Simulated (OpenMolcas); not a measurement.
# Pa⁴⁺ among point charges: CASSCF and CASPT2 levels and susceptibility

How does a field of 8 point charges split the states of Pa⁴⁺, and what χT follows?

The numbers are computed with OpenMolcas 26.06 (state-averaged CASSCF and CASPT2, spin-orbit coupling by RASSI with atomic mean-field integrals), except any that are marked as measured or tabulated.

## (1) What is computed

- Species: Pa⁴⁺ (protactinium, Z = 91, 87 electrons)
- Basis: ANO-RCC-VDZP [8s7p5d3f1g], 84 functions
- Scalar Hamiltonian: DKH2, point nucleus
- Inactive shells: 1s 2s 2p 3s 3p 3d 4s 4p 4d 4f 5s 5p 5d 6s 6p
- Active space: 1 electron in 7 orbitals (5f)
- Some configurations of this space: 5f
- Orbitals: optimised for the highest spin of each parity, averaged over all roots

The outer shells:

5f
```
5f [↑ ][  ][  ][  ][  ][  ][  ]
```

The ion sits among 8 point charges of -2 e arranged as a cube (Oh), 2.97 Å from the ion.

The work runs as a chain of OpenMolcas steps in one folder; each step below is one input file. Labels, J, g values, rates, χT and fits are worked out afterwards by a script from the matrices that RASSI stores. The input lists half of the charges; inversion (Group=XYZ) makes the rest.

## (2) Basis and integrals

a.inp

```
&GATEWAY
Coord
1

Pa 0.0 0.0 0.0
Basis=ANO-RCC-VDZP
Group=XYZ
NoMove
AngMom=0.0 0.0 0.0
AMFI
XField
4 Angstrom 0
1.714730 1.714730 1.714730 -2.000000
1.714730 1.714730 -1.714730 -2.000000
1.714730 -1.714730 1.714730 -2.000000
1.714730 -1.714730 -1.714730 -2.000000
&SEWARD
```

On the command line:

```
OMP_NUM_THREADS=1 MOLCAS_MEM=2252 MOLCAS_PROJECT=a pymolcas a.inp > a.log
```

The log of the run:

```text
Basis set label: PA.ANO-RCC...8S7P5D3F1G.

      Electronic valence basis set:
      ------------------
      Associated Effective Charge  91.000000 au
      Associated Actual Charge     91.000000 au
      Nuclear Model: Point charge

      Shell  nPrim  nBasis  Cartesian Spherical Contaminant
         s      27       8        X
         p      24       7        X
         d      18       5                 X
         f      14       3                 X
         g       6       1                 X
                  Relativistic Douglas-Kroll-Hess integrals:
                    - DKH order of Hamiltonian: 2
                    - DKH order of Properties : 0
                  Atomic mean-field integrals
```

## (3) Reference wave functions, doublets of odd parity, 7 roots

a.inp

```
&RASSCF
FileOrb=start.orb
Symmetry=2
Spin=2
nActEl=1 0 0
Inactive=21 22
Ras2=0 7
CIRoot=7 7 1
SDav=7
CIMx=300
Iter=120 100
PrWF=0.3
OrbListing=Nothing
MaxOrb=0
>>> COPY $Project.JobIph JOB001
```

start.orb holds the contracted functions of the basis, ordered by shell, or the orbitals of the step before.

The log of the run, cut to the lines that bear on the results:

```text
[...]
      Number of active orbitals                  7
[...]
      Spin quantum number                      0.5
[...]
      Active orbitals                            0   7
[...]
      Number of CSFs                             7
      Number of root(s) required                 7
[...]
      Convergence after  8 iterations
[...]
      Natural orbitals and occupation numbers for root  1
      sym 2:   0.000000   0.000000  -0.000000  -0.000000   1.000000   0.000000  -0.000000
      Natural orbitals and occupation numbers for root  2
      sym 2:   1.000000   0.000000  -0.000000   0.000000   0.000000  -0.000000  -0.000000
      Natural orbitals and occupation numbers for root  3
      sym 2:   0.000000   0.000000  -0.000000   1.000000  -0.000000  -0.000000  -0.000000
::    RASSCF root number  1 Total energy: -27186.83145321
::    RASSCF root number  2 Total energy: -27186.83145321
::    RASSCF root number  3 Total energy: -27186.83145321
::    RASSCF root number  4 Total energy: -27186.82971964
::    RASSCF root number  5 Total energy: -27186.82971964
::    RASSCF root number  6 Total energy: -27186.82971964
::    RASSCF root number  7 Total energy: -27186.82554083
```

## (4) RASSI: spin-orbit coupling between the states

a.inp

```
&RASSI
NrOfJobIphs=1 7
1 2 3 4 5 6 7
IphNames
JOB001
EJob
SpinOrbit
DIPRint=1.0
SOCoupling=1000.0
Subsets=2
Property=9
'ANGMOM' 1 'ANGMOM' 2 'ANGMOM' 3 'MLTPL  1' 1 'MLTPL  1' 2 'MLTPL  1' 3
'AMFI' 1 'AMFI' 2 'AMFI' 3
SOProperty=3
'ANGMOM' 1 'ANGMOM' 2 'ANGMOM' 3
```

The log of the run:

```text
SPIN-FREE ENERGIES:
  (Shifted by EMIN (a.u.) =     -27186.8314532139)

 SF State       Relative EMIN(au)   Rel lowest level(eV)    D:o, cm**(-1)      L_eff

     1             0.0000000000        0.0000000000              0.0000         3.0
     2             0.0000000000        0.0000000000              0.0000         3.0
     3             0.0000000000        0.0000000000              0.0000         3.0
     4             0.0017335750        0.0471729799            380.4757         3.0
     5             0.0017335750        0.0471729799            380.4757         3.0
     6             0.0017335750        0.0471729799            380.4757         3.0
     7             0.0059123831        0.1608841407           1297.6181         3.0
     Dipole printing threshold changed to   1.00000000E+00
Eigenvalues of complex Hamiltonian:
   -----------------------------------
  (Shifted by EMIN (a.u.) =     -27186.8314532139)

 SO State       Relative EMIN(au)   Rel lowest level(eV)    D:o, cm**(-1)     J-value

     1            -0.0159947447        0.0000000002              0.0000         2.2
     2            -0.0159947447        0.0000000002              0.0000         2.2
     3            -0.0159947447        0.0000000000              0.0000         1.7
     4            -0.0159947447        0.0000000000              0.0000         1.7
     5            -0.0133630453        0.0716121889            577.5913         2.0
     6            -0.0133630453        0.0716121889            577.5913         2.0
     7             0.0124025523        0.7727298158           6232.4863         2.8
     8             0.0124025523        0.7727298158           6232.4863         2.8
     9             0.0136077077        0.8055237665           6496.9873         2.6
    10             0.0136077077        0.8055237668           6496.9873         2.9
    11             0.0136077077        0.8055237665           6496.9873         2.6
    12             0.0136077077        0.8055237668           6496.9873         2.9
    13             0.0168476752        0.8936877727           7208.0780         2.8
    14             0.0168476752        0.8936877727           7208.0780         2.8
Weights of the five most important spin-orbit-free states for each spin-orbit state.

 SO State  Total energy (au)           Spin-free states, spin, and weights
 -------------------------------------------------------------------------------------------------------
    1        -0.015995       2 0.5  0.3279    3 0.5  0.2994    5 0.5  0.1373    4 0.5  0.1093    6 0.5  0.0843
    2        -0.015995       2 0.5  0.3258    3 0.5  0.3004    5 0.5  0.1377    4 0.5  0.1094    6 0.5  0.0837
    3        -0.015995       1 0.5  0.4040    3 0.5  0.1462    6 0.5  0.1368    2 0.5  0.1190    4 0.5  0.1113
    4        -0.015995       1 0.5  0.4034    3 0.5  0.1462    6 0.5  0.1363    2 0.5  0.1195    4 0.5  0.1112
    5        -0.013363       7 0.5  0.3620    6 0.5  0.2127    4 0.5  0.2127    5 0.5  0.2127    2 0.5  0.0000
    6        -0.013363       7 0.5  0.3620    6 0.5  0.2127    4 0.5  0.2127    5 0.5  0.2127    2 0.5  0.0000
    7         0.012403       1 0.5  0.3333    3 0.5  0.3333    2 0.5  0.3333    4 0.5  0.0000    6 0.5  0.0000
    8         0.012403       1 0.5  0.3333    3 0.5  0.3333    2 0.5  0.3333    4 0.5  0.0000    6 0.5  0.0000
    9         0.013608       5 0.5  0.2767    4 0.5  0.2232    6 0.5  0.1692    2 0.5  0.1604    3 0.5  0.1497
   10         0.013608       6 0.5  0.2769    4 0.5  0.2229    1 0.5  0.1998    5 0.5  0.1694    3 0.5  0.0709
   11         0.013608       5 0.5  0.2767    4 0.5  0.2232    6 0.5  0.1692    2 0.5  0.1604    3 0.5  0.1497
   12         0.013608       6 0.5  0.2769    4 0.5  0.2229    1 0.5  0.1998    5 0.5  0.1694    3 0.5  0.0709
```

Time for these steps: 2.3 s (1 thread of Arm Neoverse V1, shared host).

States without spin-orbit coupling:

| state | degeneracy | E (cm-1) | free-ion L (%) |
| --- | --- | --- | --- |
| 2T1 | 3 | 0 | F (100) |
| 2T2 | 3 | 380 | F (100) |
| 2A2 | 1 | 1298 | F (100) |

With spin-orbit coupling:

```json
{"E (cm-1)": "0.0", "Degeneracy": "4", "Label": "Γ8", "2S+1": "2", "J": "2.50", "abs mJ (%)": "1/2 (50)", "g": ""}
{"E (cm-1)": "577.6", "Degeneracy": "2", "Label": "Γ7", "2S+1": "2", "J": "2.51", "abs mJ (%)": "3/2 (83)", "g": "1.50 1.50 1.50"}
{"E (cm-1)": "6232", "Degeneracy": "2", "Label": "Γ6", "2S+1": "2", "J": "3.50", "abs mJ (%)": "1/2 (58)", "g": "2.67 2.67 2.67"}
{"E (cm-1)": "6497", "Degeneracy": "4", "Label": "Γ8", "2S+1": "2", "J": "3.50", "abs mJ (%)": "3/2 (37)", "g": ""}
{"E (cm-1)": "7208", "Degeneracy": "2", "Label": "Γ7", "2S+1": "2", "J": "3.50", "abs mJ (%)": "5/2 (75)", "g": "3.50 3.50 3.50"}
```

Principal g values are given for doublets only; a zero marks a field direction without first-order Zeeman splitting.

Powder χT (cm³ K/mol): 0.49 at 2 K, 0.49 at 5 K, 0.50 at 10 K, 0.50 at 20 K, 0.53 at 50 K, 0.56 at 100 K, 0.60 at 150 K, 0.63 at 200 K, 0.66 at 250 K, 0.68 at 300 K.

Stevens parameters of the J = 5/2 multiplet, 578 cm⁻¹ wide (cm⁻¹): B40 = -1.602e+00, B44 = -8.037e+00.

Orbitals of the lowest block (energies include the constant potential of the surroundings):

| shell | space | energy (hartree) | mean occupation | ⟨r²⟩ (bohr²) |
| --- | --- | --- | --- | --- |
| 1s | inactive | -4148.0717 | 2.000 | 0.000241 |
| 2s | inactive | -778.6799 | 2.000 | 0.00396 |
| 2p | inactive | -655.3791 | 6.000 | 0.00350 |
| 3s | inactive | -197.9170 | 2.000 | 0.0258 |
| 3p | inactive | -162.9095 | 6.000 | 0.0273 |
| 3d | inactive | -129.3696 | 10.000 | 0.0230 |
| 4s | inactive | -50.6412 | 2.000 | 0.120 |
| 4p | inactive | -38.9444 | 6.000 | 0.138 |
| 4d | inactive | -26.1082 | 10.000 | 0.152 |
| 4f | inactive | -12.6519 | 14.000 | 0.153 |
| 5s | inactive | -10.5321 | 2.000 | 0.527 |
| 5p | inactive | -6.8108 | 6.000 | 0.658 |
| 5d | inactive | -2.4514 | 10.000 | 0.928 |
| 5f | RAS2 |  | 1.000 | 2.25 |
| 6s | inactive | -0.5007 | 2.000 | 2.54 |
| 6p | inactive | 0.5498 | 6.000 | 3.49 |

## (5) CASPT2: IPEA 0.25, imaginary shift 0.1 (closed shells correlated: 6s 6p)

a.inp

```
>>> COPY JOB001 $Project.JobIph
&CASPT2
Multistate=7 1 2 3 4 5 6 7
NoMult
Frozen=20 19
IPEA=0.25
Imaginary=0.1
MaxIter=60
WThr=0.0 0.3 0.05
PrWF=0.5
NoMix
```

The log of the run:

```text
Orbital specifications:
      -----------------------

      Symmetry species                           1   2
                                                ag  au
      Frozen orbitals                           20  19
      Inactive orbitals                          1   3
      Active orbitals                            0   7
      Secondary orbitals                        21  13
      Deleted orbitals                           0   0
      Number of basis functions                 42  42
Type of calculation                        SS-CASPT2
      Fock operator                              state-specific
      IPEA shift                                 0.25
      Real shift                                 0.00
      Imaginary shift                            0.10
      The input orbitals will be transformed to quasi-canonical
Reference energy:      -27186.8314532139
      E2 (Non-variational):      -0.1533662696
      Shift correction:          -0.0001632942
      E2 (Variational):          -0.1535295638
      Total energy:          -27186.9849827778
      Residual norm:              0.0000001116
      Reference weight:           0.95441
      Contributions to the CASPT2 correlation energy
      Active & Virtual Only:         -0.0000000001
      One Inactive Excited:          -0.0334256069
      Two Inactive Excited:          -0.1199406626
Reference energy:      -27186.8314532139
      E2 (Non-variational):      -0.1533239009
      Shift correction:          -0.0001619517
      E2 (Variational):          -0.1534858526
      Total energy:          -27186.9849390665
      Residual norm:              0.0000001087
      Reference weight:           0.95449
      Contributions to the CASPT2 correlation energy
      Active & Virtual Only:         -0.0000000001
      One Inactive Excited:          -0.0333543082
      Two Inactive Excited:          -0.1199695926
::    CASPT2 Root  1     Total energy: -27186.98498278
::    CASPT2 Root  2     Total energy: -27186.98493907
::    CASPT2 Root  3     Total energy: -27186.98494118
::    CASPT2 Root  4     Total energy: -27186.98308273
::    CASPT2 Root  5     Total energy: -27186.98311647
::    CASPT2 Root  6     Total energy: -27186.98308967
::    CASPT2 Root  7     Total energy: -27186.97716236
```

Time for this run: 1.9 s (1 thread of Arm Neoverse V1, shared host).

SS-CASPT2: lowest energy less the reference's lowest, -0.1535 hartree; reference weights 0.954 to 0.956.

Spin-free states, with their symmetry labels:

| state | degeneracy | E (cm-1) | free-ion L (%) |
| --- | --- | --- | --- |
| 2T1 | 3 | 0 | F (100) |
| 2T2 | 3 | 408 | F (100) |
| 2A2 | 1 | 1710 | F (100) |

With spin-orbit coupling:

| E (cm-1) | Degeneracy | Label | 2S+1 | J | abs mJ (%) | g |
| --- | --- | --- | --- | --- | --- | --- |
| 0 | 4 | Γ8 | 2 | 2.50 | 1/2 (50) |  |
| 730 | 2 | Γ7 | 2 | 2.51 | 3/2 (83) | 1.51 1.51 1.51 |
| 6220 | 2 | Γ6 | 2 | 3.50 | 1/2 (58) | 2.67 2.67 2.67 |
| 6510 | 4 | Γ8 | 2 | 3.50 | 3/2 (37) |  |
| 7480 | 2 | Γ7 | 2 | 3.49 | 5/2 (74) | 3.51 3.51 3.51 |

Powder χT (cm³ K/mol): 0.49 at 2 K, 0.49 at 5 K, 0.49 at 10 K, 0.50 at 20 K, 0.52 at 50 K, 0.55 at 100 K, 0.58 at 150 K, 0.60 at 200 K, 0.63 at 250 K, 0.65 at 300 K.

## (6) The methods side by side

A. CASSCF
B. SS-CASPT2, IPEA 0.25, imaginary shift 0.1 (closed shells correlated: 6s 6p)

| method | ground state | first state of that spin (cm-1) | first gap with spin-orbit (cm-1) | χT at 300 K |
| --- | --- | --- | --- | --- |
| A | 2T1 | 2T2 380.5 | 577.6 | 0.68 |
| B | 2T1 | 2T2 407.8 | 730.2 | 0.65 |

## (7) Outcome

| quantity | value |
| --- | --- |
| method | SS-CASPT2, IPEA 0.25, imaginary shift 0.1 (closed shells correlated: 6s 6p) |
| spin-free ground state | 2T1, 3-fold in its orbital part |
| first state of the same spin within the active space | 2T2 at 408 cm⁻¹ |
| lowest level | 4-fold Γ8 |
| next level | 730.2 cm⁻¹ |
| χT at 300 K | 0.65 cm³ K/mol |
| effective moment at 300 K | 2.29 μB |

Cost by method:

| method | time of its own steps | time with the reference |
| --- | --- | --- |
| A. CASSCF | 2.3 s | 2.3 s |
| B. SS-CASPT2, IPEA 0.25, imaginary shift 0.1, +6s 6p | 1.9 s | 4.2 s |

Times are of one thread on a shared host.

**Reading.** The spin-free ground state (2T1) comes to 100 % from free-ion F terms and keeps the highest spin of the shell. Point charges carry no covalency, so the field is a model and not that of real ligands.
